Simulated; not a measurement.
# Zr2Sn: one candidate structure, part 2 of 2

Where does Zr2Sn go from the start given, structure listed in a database for this formula (P-62m, No. 189)?

DFT PBE, scalar-relativistic, plane waves, PAW. Earlier steps stand in the parts before.

**4. Changed: xc revpbe, eigensolver.kind davidson, ecutwfc left out**

input.yaml reads:

```yaml
crystal:
  lattice:
    - [5.6241456089, 0.0, 0.0]
    - [-2.8120728044, 4.8706529719, 0.0]
    - [0.0, 0.0, 4.9863642615]
  atoms:
    - { symbol: Zr, position: [0.6475434757, 0.6475434757, 0.5] }
    - { symbol: Zr, position: [0.0, 0.0, 0.0] }
    - { symbol: Zr, position: [0.0, 0.3524565243, 0.5] }
    - { symbol: Zr, position: [0.3524565243, 0.0, 0.5] }
    - { symbol: Sn, position: [0.6666666667, 0.3333333333, 0.0] }
    - { symbol: Sn, position: [0.3333333333, 0.6666666667, 0.0] }
kpoints:
  mp_grid: { grid: [12, 12, 8] }
hamiltonian:
  xc: revpbe
scf:
  occupations: { method: gaussian, width: 0.1 }
  eigensolver: { kind: davidson }
output:
  forces: true
  eigenvalues: true
  stress: true
```

Run with:

```sh
dft run input.yaml --threads 1 --pin off --max-ram 2560MiB --backend cpu --events-out ev --progress --plain --runs-dir out
```

What it wrote (excerpt; [...] marks lines left out):

```text
Warning: RAYON_NUM_THREADS=1 ignored (pool sized by the plan → 1); use --threads N
[...]
Pseudopotentials: kind: paw
Pseudopotential: Zr, paw, valence charge 12, recommended cutoff 420 eV (normal), Zr.paw
Pseudopotential: Sn, paw, valence charge 14, recommended cutoff 420 eV (normal), Sn.paw
Functional definition: revPBE
[...]
Crystal: 6 atoms, lattice volume = 136.593 Å³
Basis set: ecut = 420 eV, 2693 PW (Γ), exchange–correlation on 80×80×72 points (8 copies of the dense FFT grid, shifted against one another)
Bands: 46, of which v1, the nominal top of the filled ones, is band 38 counted from 1 (37 counted from 0)
Symmetry: 12 space group operations
Space group: P-62m (ITA 189), of the structure as read, at distance tolerance 5.2e-5 Å
k-points: 95 of 1152 (time reversal used)
[...]
SCF iter   1: F=—  HF=-28817.254773 eV  |F-HF|=—  |Δ(HF+E_count)|=         —  Δρ=4.98e-3  dr2=3.06e-2  ethr=1.77e-3  ⟨swp⟩=5.5  Hψ=19137  notcnv=0
[...]
SCF iter   7: F=-28817.255396 eV  HF=-28817.255396 eV  |F-HF|=1.99e-8  |Δ(HF+E_count)|=   2.58e-8  Δρ=4.97e-6  dr2=4.31e-8  ethr=6.22e-10  ⟨swp⟩=4.7  Hψ=10722  notcnv=0
[...]
SCF converged after 7 iterations
Free energy (F): -28817.255396 eV
[...]
E sigma→0 (E₀):  -28817.237373 eV
Entropy (-TS):   -0.036044 eV (-6.007 meV/atom)
Fermi energy:    14.081814 eV
[...]
--- Forces (eV/Å), atoms counted from 1 ---
  atom   1  Zr    -0.00021057    -0.00036471     0.00000000
  atom   2  Zr    -0.00000000     0.00000000     0.00000000
  atom   3  Zr    -0.00021057     0.00036471     0.00000000
  atom   4  Zr     0.00042113    -0.00000000     0.00000000
  atom   5  Sn     0.00000000    -0.00000000     0.00000000
  atom   6  Sn     0.00000000     0.00000000     0.00000000
[...]
--- Stress (GPa, compression-positive) ---
        1.517312       0.000000       0.000000
        0.000000       1.517312       0.000000
        0.000000       0.000000       1.672583
  P = ⅓ Tr σ = 1.5691 GPa (15.691 kbar)
--- Band table (eV; the first three rows and the last of 95) ---
[...]
```

It took 56 s on 1 thread of Intel Xeon 6975P-C (Granite Rapids), shared host; peak memory 0.59 GiB.

| run | ending | energy change | pressure (GPa) | gap (eV) | force (eV/Å) | cycles | time |
| --- | --- | --- | --- | --- | --- | --- | --- |
| step 3 | converged | - | 0.0 | 0.00 | 0.00 | - | 2.7 min |
| variant | converged | not comparable | 1.6 | 0.00 | 0.00 | 7 | 56 s |

Total energies don't compare across a change of functional; the pressure goes from 0.0 to 1.6 GPa. At this fixed cell a higher pressure means that this functional prefers a larger volume than the reference.

**5. Results**

The summary covers parts 1 to 2. Changes of volume or cell count from the first structure of part 1.

Formation energies count from the elements, computed with the same settings in runs not shown here.

| quantity | value |
| --- | --- |
| cell | a = 5.624 Å, b = 5.624 Å, c = 4.986 Å, α = 90.00°, β = 90.00°, γ = 120.00° |
| space group | P-62m (No. 189) |
| volume | 22.77 Å³/atom |
| gap on the mesh | none (metal) |
| formation energy from the elements | -0.322 eV/atom |

What this shows: The space group stayed P-62m, and from the first guess the volume went from 22.83 to 22.77 Å³/atom. With -0.32 eV/atom it lies under the elements, which doesn't yet make it stable against other compounds of them.
